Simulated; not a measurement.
**TiO2: Sn on a Ti site**

What does Sn on a Ti site do to the electrons of TiO2 (C2/m host)? The defect is relaxed in a supercell and its densities are compared with the perfect crystal's.

Computed with an electronic-structure code (DFT PBE, scalar-relativistic, plane waves, PAW, unless a step's input says otherwise).

## Step 1: The system as given

Symmetry: C2/m, No. 12, monoclinic system. Conventional cell: a = 12.307 Å, b = 3.767 Å, c = 6.616 Å, α = 90.00°, β = 106.95°, γ = 90.00°. Around Ti (site symmetry m) lie 5 O at 1.78 to 2.03 Å. Around Ti (site symmetry m) lie 6 O at 1.86 to 2.16 Å. O (site symmetry m) has 3 Ti at 1.86 to 2.16 Å in its first shell of neighbours. O (site symmetry m) is surrounded by 3 Ti at 1.94 to 2.03 Å. Around O (site symmetry m) lie 2 Ti at 1.78 to 1.87 Å. O (site symmetry m) is surrounded by 3 Ti at 1.96 to 2.16 Å.

As a file:

```
Ti O
1.0
     0.00000   -7.53387    0.00000
    -4.22525   -1.88347   -6.32897
     8.08190   -1.88347   -6.32897
Ti O
16 32
Direct
  0.17906 0.83717 0.44660
  0.67906 0.83717 0.44660
  0.42906 0.33717 0.94659
  0.92906 0.33717 0.94659
  0.17760 0.54487 0.74473
  0.42760 0.04487 0.24473
  0.67760 0.54487 0.74473
  0.92760 0.04487 0.24473
  0.07094 0.66283 0.05341
  0.57094 0.66283 0.05341
  0.32094 0.16283 0.55341
  0.82094 0.16283 0.55341
  0.07240 0.95513 0.75527
  0.32240 0.45513 0.25527
  0.57240 0.95513 0.75527
  0.82240 0.45513 0.25527
  0.09249 0.75666 0.87336
  0.34249 0.25666 0.37336
  0.59249 0.75666 0.87336
  0.84249 0.25666 0.37336
  0.17665 0.00863 0.28477
  0.67665 0.00863 0.28477
  0.42665 0.50863 0.78477
  0.92665 0.50863 0.78477
  0.00118 0.86484 0.13046
  0.50118 0.86483 0.13046
  0.25118 0.36483 0.63046
  0.75118 0.36483 0.63046
  0.15751 0.74334 0.62664
  0.40751 0.24334 0.12664
  0.65751 0.74334 0.62664
  0.90751 0.24334 0.12664
  0.08687 0.08974 0.56276
  0.33687 0.58974 0.06276
  0.58688 0.08974 0.56276
  0.83688 0.58974 0.06276
  0.24882 0.63516 0.36954
  0.74882 0.63517 0.36954
  0.49882 0.13517 0.86954
  0.99882 0.13517 0.86954
  0.16312 0.41026 0.93724
  0.41313 0.91026 0.43724
  0.66312 0.41026 0.93724
  0.91312 0.91026 0.43724
  0.07335 0.49137 0.21523
  0.57335 0.49137 0.21523
  0.32335 0.99137 0.71523
  0.82335 0.99137 0.71523
```

The runs take a perfect supercell of 48 atoms; the defect goes to fractional position (0.179, 0.837, 0.447).

## Step 2: The perfect supercell

input.yaml reads:

```yaml
crystal:
  lattice:
    - [0.0, -7.533873, 0.0]
    - [-4.225251, -1.883468, -6.328967]
    - [8.081903, -1.883468, -6.328967]
  atoms:
    - { symbol: Ti, position: [0.17906, 0.837166, 0.446595] }
    - { symbol: Ti, position: [0.67906, 0.837166, 0.446595] }
    - { symbol: Ti, position: [0.42906, 0.337166, 0.946595] }
    - { symbol: Ti, position: [0.92906, 0.337166, 0.946595] }
    - { symbol: Ti, position: [0.1776, 0.544871, 0.74473] }
    - { symbol: Ti, position: [0.4276, 0.044871, 0.24473] }
    - { symbol: Ti, position: [0.6776, 0.544871, 0.74473] }
    - { symbol: Ti, position: [0.9276, 0.044871, 0.24473] }
    - { symbol: Ti, position: [0.07094, 0.662834, 0.053405] }
    - { symbol: Ti, position: [0.570941, 0.662832, 0.053405] }
    - { symbol: Ti, position: [0.32094, 0.162834, 0.553405] }
    - { symbol: Ti, position: [0.82094, 0.162834, 0.553405] }
    - { symbol: Ti, position: [0.0724, 0.955129, 0.75527] }
    - { symbol: Ti, position: [0.3224, 0.455129, 0.25527] }
    - { symbol: Ti, position: [0.5724, 0.955129, 0.75527] }
    - { symbol: Ti, position: [0.8224, 0.455129, 0.25527] }
    - { symbol: O, position: [0.092495, 0.756657, 0.873363] }
    - { symbol: O, position: [0.342495, 0.256657, 0.373363] }
    - { symbol: O, position: [0.592495, 0.756657, 0.873363] }
    - { symbol: O, position: [0.842495, 0.256657, 0.373363] }
    - { symbol: O, position: [0.176651, 0.008628, 0.284768] }
    - { symbol: O, position: [0.676651, 0.008629, 0.284768] }
    - { symbol: O, position: [0.426651, 0.508629, 0.784768] }
    - { symbol: O, position: [0.926651, 0.508629, 0.784767] }
    - { symbol: O, position: [0.001177, 0.864835, 0.130457] }
    - { symbol: O, position: [0.501177, 0.864834, 0.130457] }
    - { symbol: O, position: [0.251177, 0.364834, 0.630457] }
    - { symbol: O, position: [0.751177, 0.364834, 0.630457] }
    - { symbol: O, position: [0.157505, 0.743343, 0.626637] }
    - { symbol: O, position: [0.407505, 0.243342, 0.126637] }
    - { symbol: O, position: [0.657505, 0.743342, 0.626637] }
    - { symbol: O, position: [0.907505, 0.243342, 0.126637] }
    - { symbol: O, position: [0.086875, 0.089738, 0.562762] }
    - { symbol: O, position: [0.336875, 0.589738, 0.062762] }
    - { symbol: O, position: [0.586875, 0.089738, 0.562762] }
    - { symbol: O, position: [0.836875, 0.589739, 0.062761] }
    - { symbol: O, position: [0.248823, 0.635165, 0.369543] }
    - { symbol: O, position: [0.748823, 0.635166, 0.369543] }
    - { symbol: O, position: [0.498823, 0.135165, 0.869543] }
    - { symbol: O, position: [0.998823, 0.135165, 0.869543] }
    - { symbol: O, position: [0.163125, 0.410261, 0.937239] }
    - { symbol: O, position: [0.413125, 0.910261, 0.437239] }
    - { symbol: O, position: [0.663125, 0.410261, 0.937239] }
    - { symbol: O, position: [0.913125, 0.910261, 0.437239] }
    - { symbol: O, position: [0.073349, 0.491372, 0.215232] }
    - { symbol: O, position: [0.573349, 0.491371, 0.215232] }
    - { symbol: O, position: [0.323349, 0.991371, 0.715232] }
    - { symbol: O, position: [0.823349, 0.991371, 0.715233] }
basis:
  ecutwfc: 420
  fft_grid_basis: typed
kpoints:
  mp_grid: { grid: [2, 2, 1] }
hamiltonian:
  xc: pbe
  pseudopotentials: { kind: paw }
scf:
  occupations: { method: gaussian, width: 0.05 }
output:
  forces: true
  stress: false
  eigenvalues: true
  bader: false
  write_density: true
  volumetric_format: npy
```

Command:

```sh
dft run input.yaml --threads 4 --pin off --max-ram 10240MiB --backend cpu --events-out ev --progress --plain --runs-dir out
```

Standard output (excerpt; [...] marks lines left out):

```text
Warning: the atoms were moved onto the symmetric positions of the space group found under crystal.symmetry.tolerance 1.0e-5 (fractional; no operation is sought that the atoms, as they stand in a round, miss by more than twice it, and no atom is moved by as much as it), and the run uses [...]
Warning: RAYON_NUM_THREADS=4 ignored (pool sized by the plan → 4); use --threads N
[...]
Pseudopotentials: kind: paw
Pseudopotential: Ti, paw, valence charge 12, recommended cutoff 420 eV (normal), Ti.paw
Pseudopotential: O, paw, valence charge 6, recommended cutoff 420 eV (normal), O.paw
Functional definition: PBE
[...]
Crystal: 48 atoms, lattice volume = 586.825 Å³
Basis set: ecut = 420 eV, 11453 PW (Γ), exchange–correlation on 108×108×144 points (8 copies of the dense FFT grid, shifted against one another)
[...]
k-points: 4
[...]
SCF iter   1: F=—  HF=-58220.289552 eV  |F-HF|=—  |Δ(HF+E_count)|=         —  Δρ=4.85e-3  dr2=1.22e-1  ethr=1.77e-3  ⟨swp⟩=5.0  Hψ=3608  notcnv=0  defer=16
[...]
SCF iter  11: F=-58220.280924 eV  HF=-58220.280924 eV  |F-HF|=8.25e-9  |Δ(HF+E_count)|=   6.62e-8  Δρ=2.67e-6  dr2=4.89e-8  ethr=2.60e-11  ⟨swp⟩=9.2  Hψ=3381  notcnv=0
[...]
SCF converged after 11 iterations
Free energy (F): -58220.280924 eV
[...]
E sigma→0 (E₀):  -58220.280924 eV
Fermi energy:    7.523029 eV
[...]
--- Forces (eV/Å), atoms counted from 1 ---
  atom   1  Ti     0.04837195    -0.00816123     0.18209426
  atom   2  Ti     0.04837195    -0.00816123     0.18209426
  atom   3  Ti     0.04837195    -0.00816123     0.18209426
  atom   4  Ti     0.04837195    -0.00816123     0.18209426
  atom   5  Ti    -0.01313677     0.01270152     0.06587434
  atom   6  Ti    -0.01313677     0.01270152     0.06587434
  atom   7  Ti    -0.01313677     0.01270152     0.06587434
  atom   8  Ti    -0.01313677     0.01270152     0.06587434
[...]
--- Band table (eV) ---
[...]
```

It took 24 s on 4 threads of Arm Neoverse N1, shared host; peak memory 2.6 GiB.

## Step 3: Relaxing the defect cell

Atoms within 3.2 Å of the site are nudged at random by about 0.03 Å, and the nearest get small starting moments, so that symmetry and spin can break.

Changes to input.yaml since step 2:

```diff
@@ -6,3 +6,3 @@
   atoms:
-    - { symbol: Ti, position: [0.17906, 0.837166, 0.446595] }
+    - { symbol: Sn, position: [0.1756863553, 0.8402869463, 0.4477187154], spin: 0.5 }
     - { symbol: Ti, position: [0.67906, 0.837166, 0.446595] }
@@ -11,5 +11,5 @@
     - { symbol: Ti, position: [0.1776, 0.544871, 0.74473] }
-    - { symbol: Ti, position: [0.4276, 0.044871, 0.24473] }
+    - { symbol: Ti, position: [0.4247510394, 0.0472897881, 0.2504355404] }
     - { symbol: Ti, position: [0.6776, 0.544871, 0.74473] }
-    - { symbol: Ti, position: [0.9276, 0.044871, 0.24473] }
+    - { symbol: Ti, position: [0.9370803464, 0.0372917287, 0.2437490155] }
     - { symbol: Ti, position: [0.07094, 0.662834, 0.053405] }
@@ -26,3 +26,3 @@
     - { symbol: O, position: [0.842495, 0.256657, 0.373363] }
-    - { symbol: O, position: [0.176651, 0.008628, 0.284768] }
+    - { symbol: O, position: [0.1835291651, 0.0073015568, 0.2848267514], spin: 0.5 }
     - { symbol: O, position: [0.676651, 0.008629, 0.284768] }
@@ -34,3 +34,3 @@
     - { symbol: O, position: [0.751177, 0.364834, 0.630457] }
-    - { symbol: O, position: [0.157505, 0.743343, 0.626637] }
+    - { symbol: O, position: [0.1584775815, 0.7422712945, 0.6268051225], spin: 0.5 }
     - { symbol: O, position: [0.407505, 0.243342, 0.126637] }
@@ -38,3 +38,3 @@
     - { symbol: O, position: [0.907505, 0.243342, 0.126637] }
-    - { symbol: O, position: [0.086875, 0.089738, 0.562762] }
+    - { symbol: O, position: [0.0889666308, 0.0831192666, 0.5657536386] }
     - { symbol: O, position: [0.336875, 0.589738, 0.062762] }
@@ -42,3 +42,3 @@
     - { symbol: O, position: [0.836875, 0.589739, 0.062761] }
-    - { symbol: O, position: [0.248823, 0.635165, 0.369543] }
+    - { symbol: O, position: [0.246724181, 0.631647238, 0.3745136224], spin: 0.5 }
     - { symbol: O, position: [0.748823, 0.635166, 0.369543] }
@@ -47,5 +47,5 @@
     - { symbol: O, position: [0.163125, 0.410261, 0.937239] }
-    - { symbol: O, position: [0.413125, 0.910261, 0.437239] }
+    - { symbol: O, position: [0.4157183106, 0.9080464027, 0.435422759], spin: 0.5 }
     - { symbol: O, position: [0.663125, 0.410261, 0.937239] }
-    - { symbol: O, position: [0.913125, 0.910261, 0.437239] }
+    - { symbol: O, position: [0.9220408483, 0.9042064338, 0.4375440702], spin: 0.5 }
     - { symbol: O, position: [0.073349, 0.491372, 0.215232] }
@@ -54,2 +54,4 @@
     - { symbol: O, position: [0.823349, 0.991371, 0.715233] }
+magnetization:
+  spin_polarized: true
 basis:
@@ -67,5 +69,10 @@
   stress: false
-  eigenvalues: true
+  eigenvalues: false
   bader: false
-  write_density: true
+  write_density: false
   volumetric_format: npy
+  populations: true
+relax:
+  adjacent_minimum: "off"
+  max_steps: 30
+  f_tol: 0.05
```

Command:

```sh
dft run input.yaml --threads 4 --pin off --max-ram 10240MiB --backend cpu --events-out ev --progress --plain --runs-dir out
```

Standard output:

```text
settings of this run that can trade accuracy for cost: output.eigenvalues: false. Do not mix this run's numbers with those of runs without the same settings; the input reference describes each key
Warning: RAYON_NUM_THREADS=4 ignored (pool sized by the plan → 4); use --threads N
Engine: dft, aarch64-unknown-linux-gnu
[... 1 set-up line as earlier in the session ...]
Pseudopotential: Sn, paw, valence charge 14, recommended cutoff 420 eV (normal), Sn.paw
[... 3 set-up lines as earlier in the session ...]
  parameter kappa = 0.804
  parameter beta = 0.06672455060314922
  exchange = pbe_x(kappa = kappa, mu = beta*pi^2/3)
  correlation = pbe_c(beta = beta)
Crystal: 48 atoms, lattice volume = 586.825 Å³
Basis set: ecut = 420 eV, 11453 PW (Γ), exchange–correlation on 108×108×144 points (8 copies of the dense FFT grid, shifted against one another)
Bands: 243, of which v1, the nominal top of the filled ones, is band 193 counted from 1 (192 counted from 0)
Symmetry: 1 space group operations
Space group: P1 (ITA 1), of the structure as read, at distance tolerance 8.4e-5 Å
Magnetic group: BNS 1.1 (UNI 1), of the structure as read, at distance tolerance 8.4e-5 Å
k-points: 4
Non-local potential: Sn, projectors of the file, l = 0: 2, l = 1: 2, l = 2: 2, l = 3: 2
Non-local potential: Ti, projectors of the file, l = 0: 3, l = 1: 2, l = 2: 3, l = 3: 1
Non-local potential: O, projectors of the file, l = 0: 2, l = 1: 2, l = 2: 1
PAW form: soft (Blöchl's): semilocal exchange-correlation on the pseudo side does not see the compensation charge
PAW one-centre angular grid: Sn, 590 points (default); XC on 64 Gauss nodes
PAW one-centre angular grid: Ti, 590 points (default); XC on 64 Gauss nodes
PAW one-centre angular grid: O, 110 points (default); XC on 64 Gauss nodes
Initial density: superposition of atomic densities (chi_scale 0.1, normalization cell, long waves kept (reshape's long-wave potential 0.10 eV rms))
Starting moments: Σ|m| = 3 μB on 6 of 48 sites
Initial wavefunctions: pseudopotential atomic-orbital guess
Functional: x = pbe(κ = 0.804, μ = 0.2195149727645171), c = pbe(β = 0.06672455060314922)
SCF iter   1: F=—  HF=-61732.343497 eV  |F-HF|=—  |Δ(HF+E_count)|=         —  Δρ=3.37e-2 (↑3.37e-2 ↓3.24e-2)  dr2=3.56e1  dr2_m=5.69e-1  M=0.000 μB ∫|m|=1.396 μB  β_m=0.30  ethr=3.10e-3  ⟨swp⟩=5.2  Hψ=7270  notcnv=0  defer=6
Mixer restart at iter 1: flushing history
preconditioner: auto → Resta (q_TF=auto, 2.544 Å⁻¹)  ε∞=7.1  [insulator: Δε(μ)=0.828 eV  Ē_g=10.146 eV  σ=0.050 eV  W_gap=1.00  n_scr=158 (ndim 8)  ℏωp=25.0 eV  f_vac=0.046  D(μ)=0.00/eV (n_scr^D=0)  ε∞_Penn≈7.1]
spin=Collinear: Resta preconditioning applied to the charge; magnetization (m = ρ↑ − ρ↓) channel mixes plain (no charge-response kernel on spin).
SCF iter   2: F=—  HF=-61729.609770 eV  |F-HF|=—  |Δ(HF+E_count)|=    2.73e0  Δρ=2.35e-2 (↑2.08e-2 ↓2.35e-2)  dr2=1.34e1  dr2_m=3.90e-1  M=0.000 μB ∫|m|=0.903 μB  β_m=0.48  ethr=3.10e-3  ⟨swp⟩=3.0  Hψ=3283  notcnv=0  defer=334
SCF iter   3: F=—  HF=-61737.245181 eV  |F-HF|=—  |Δ(HF+E_count)|=    7.64e0  Δρ=1.20e-2 (↑1.04e-2 ↓1.20e-2)  dr2=3.09e0  dr2_m=1.03e-1  M=0.000 μB ∫|m|=0.361 μB  β_m=0.58  ethr=3.10e-3  ⟨swp⟩=2.0  Hψ=3077  notcnv=0  defer=343
SCF iter   4: F=—  HF=-61738.722478 eV  |F-HF|=—  |Δ(HF+E_count)|=    1.48e0  Δρ=6.57e-3 (↑6.57e-3 ↓6.05e-3)  dr2=1.04e0  dr2_m=7.54e-3  M=0.000 μB ∫|m|=0.124 μB  β_m=0.60  ethr=8.01e-4  ⟨swp⟩=2.0  Hψ=3065  notcnv=0  defer=343
SCF iter   5: F=—  HF=-61738.678794 eV  |F-HF|=—  |Δ(HF+E_count)|=   4.37e-2  Δρ=3.06e-3 (↑3.06e-3 ↓3.02e-3)  dr2=3.38e-1  dr2_m=1.29e-3  M=0.000 μB ∫|m|=0.062 μB  β_m=0.64  ethr=2.69e-4  ⟨swp⟩=3.6  Hψ=3240  notcnv=0  defer=336
SCF iter   6: F=—  HF=-61738.700819 eV  |F-HF|=—  |Δ(HF+E_count)|=   2.20e-2  Δρ=1.63e-3 (↑1.63e-3 ↓1.57e-3)  dr2=1.05e-1  dr2_m=7.29e-5  M=0.000 μB ∫|m|=0.013 μB  β_m=0.62  ethr=8.76e-5  ⟨swp⟩=2.0  Hψ=2848  notcnv=0  defer=336
[... 111 lines left out ...]
    - { symbol: O, position: [0.5924563259475177, 0.7569327411238277, 0.8725346775215835] }
    - { symbol: O, position: [0.8410876140242021, 0.2576128557070656, 0.3736249805076004] }
    - { symbol: O, position: [0.17761443361462437, 0.010663621447130317, 0.28011955541332323] }
    - { symbol: O, position: [0.677543289223932, 0.00799505480149365, 0.2825690928825204] }
    - { symbol: O, position: [0.42877885279530126, 0.5060806440826336, 0.7844526132668879] }
    - { symbol: O, position: [0.9255804712795253, 0.5083692830264024, 0.7866972826351254] }
    - { symbol: O, position: [-0.00025527484874016126, 0.8627961203104851, 0.13303053623298125] }
    - { symbol: O, position: [0.5036560594596492, 0.8624835414185666, 0.13121715485312582] }
    - { symbol: O, position: [0.2469763691515034, 0.3664535873520441, 0.6313628391127538] }
    - { symbol: O, position: [0.7552708949781171, 0.36760558163012685, 0.6310815832110959] }
    - { symbol: O, position: [0.15441301671491336, 0.7407892072094104, 0.6378191556658254] }
    - { symbol: O, position: [0.41070470163554307, 0.2404241030158091, 0.1237964716366873] }
    - { symbol: O, position: [0.6587321089369311, 0.743533873569435, 0.6263685875820245] }
    - { symbol: O, position: [0.906693503933363, 0.24254236640220062, 0.12554950637911777] }
    - { symbol: O, position: [0.08872304243118814, 0.08655368461323626, 0.5604684582379953] }
    - { symbol: O, position: [0.3369582593028555, 0.5905322161946921, 0.0634125508227982] }
    - { symbol: O, position: [0.5845794950150748, 0.09764556503313493, 0.5662990977086358] }
    - { symbol: O, position: [0.8380970478327071, 0.5892962063607832, 0.06078049532824878] }
    - { symbol: O, position: [0.25346948935522085, 0.6167254535171883, 0.3697686784636402] }
    - { symbol: O, position: [0.7507664030084524, 0.6322957842455298, 0.36849909377200846] }
    - { symbol: O, position: [0.499682049825481, 0.13444429938978086, 0.8688399078043627] }
    - { symbol: O, position: [0.9983564524469686, 0.13630780291439215, 0.8702452978665143] }
    - { symbol: O, position: [0.16485279662495023, 0.4077466453910334, 0.9363994520958319] }
    - { symbol: O, position: [0.4218597648317762, 0.9119739373339412, 0.43697638259217814] }
    - { symbol: O, position: [0.6634592773785856, 0.4089994954330421, 0.9365716228381321] }
    - { symbol: O, position: [0.9038384250239303, 0.9144556742936811, 0.43601468916115593] }
    - { symbol: O, position: [0.07319063831219638, 0.48750151126925884, 0.21247334506294746] }
    - { symbol: O, position: [0.5776168544599272, 0.48961198173210363, 0.21197266737944437] }
    - { symbol: O, position: [0.322863449505763, 0.9928268387564496, 0.7150024040723266] }
    - { symbol: O, position: [0.8240685241720701, 0.9938121810848184, 0.7151092370707433] }
--- Löwdin populations: 48 sites ---
  site symbol       q [e]    m [muB]
     0     Sn     12.2847    -0.0000
     1     Ti     10.6545     0.0000
     2     Ti     10.6593     0.0000
     3     Ti     10.6592     0.0000
     4     Ti     10.6421    -0.0000
     5     Ti     10.6348     0.0000
     6     Ti     10.6388     0.0000
     7     Ti     10.6355     0.0000
     8     Ti     10.6636     0.0000
     9     Ti     10.6604     0.0000
    10     Ti     10.6451    -0.0000
    11     Ti     10.6485     0.0000
    12     Ti     10.6318     0.0000
    13     Ti     10.6648     0.0000
    14     Ti     10.6413     0.0000
    15     Ti     10.6471     0.0000
    16      O      6.6363     0.0000
    17      O      6.6486     0.0000
    18      O      6.6476    -0.0000
    19      O      6.6438    -0.0000
    20      O      6.7077    -0.0000
    21      O      6.6447    -0.0000
    22      O      6.6547    -0.0000
    23      O      6.6473    -0.0000
    24      O      6.5404    -0.0000
    25      O      6.5438     0.0000
    26      O      6.5377     0.0000
    27      O      6.5388     0.0000
    28      O      6.6972     0.0000
    29      O      6.6314    -0.0000
    30      O      6.6470    -0.0000
    31      O      6.6324    -0.0000
    32      O      6.7296     0.0000
    33      O      6.7096    -0.0000
    34      O      6.6901    -0.0000
    35      O      6.7093    -0.0000
    36      O      6.6367    -0.0000
    37      O      6.5425    -0.0000
    38      O      6.5380    -0.0000
    39      O      6.5416     0.0000
    40      O      6.7035    -0.0000
    41      O      6.7575    -0.0000
    42      O      6.7008    -0.0000
    43      O      6.7566     0.0000
    44      O      6.6572     0.0000
    45      O      6.6558    -0.0000
    46      O      6.6630    -0.0000
    47      O      6.6628    -0.0000
  spilling = 0.003457 (of n_electrons = 386.000000)
settings of this run that can trade accuracy for cost: output.eigenvalues: false. Do not mix this run's numbers with those of runs without the same settings; the input reference describes each key
```

Run time: 6.8 min. Hardware: 4 threads of Arm Neoverse N1, shared host; peak memory 3.1 GiB.

```
step  energy from step 1 (eV)  largest force component (eV/Å)
   1                    0.000                           6.351
   2                   -1.024                           1.760
   3                   -0.724                           4.194
   4                   -1.194                           0.243
   5                   -1.193                           0.431
   6                   -1.209                           0.073
   7                   -1.210                           0.016
```

(Part 1 of 4 ends here.)
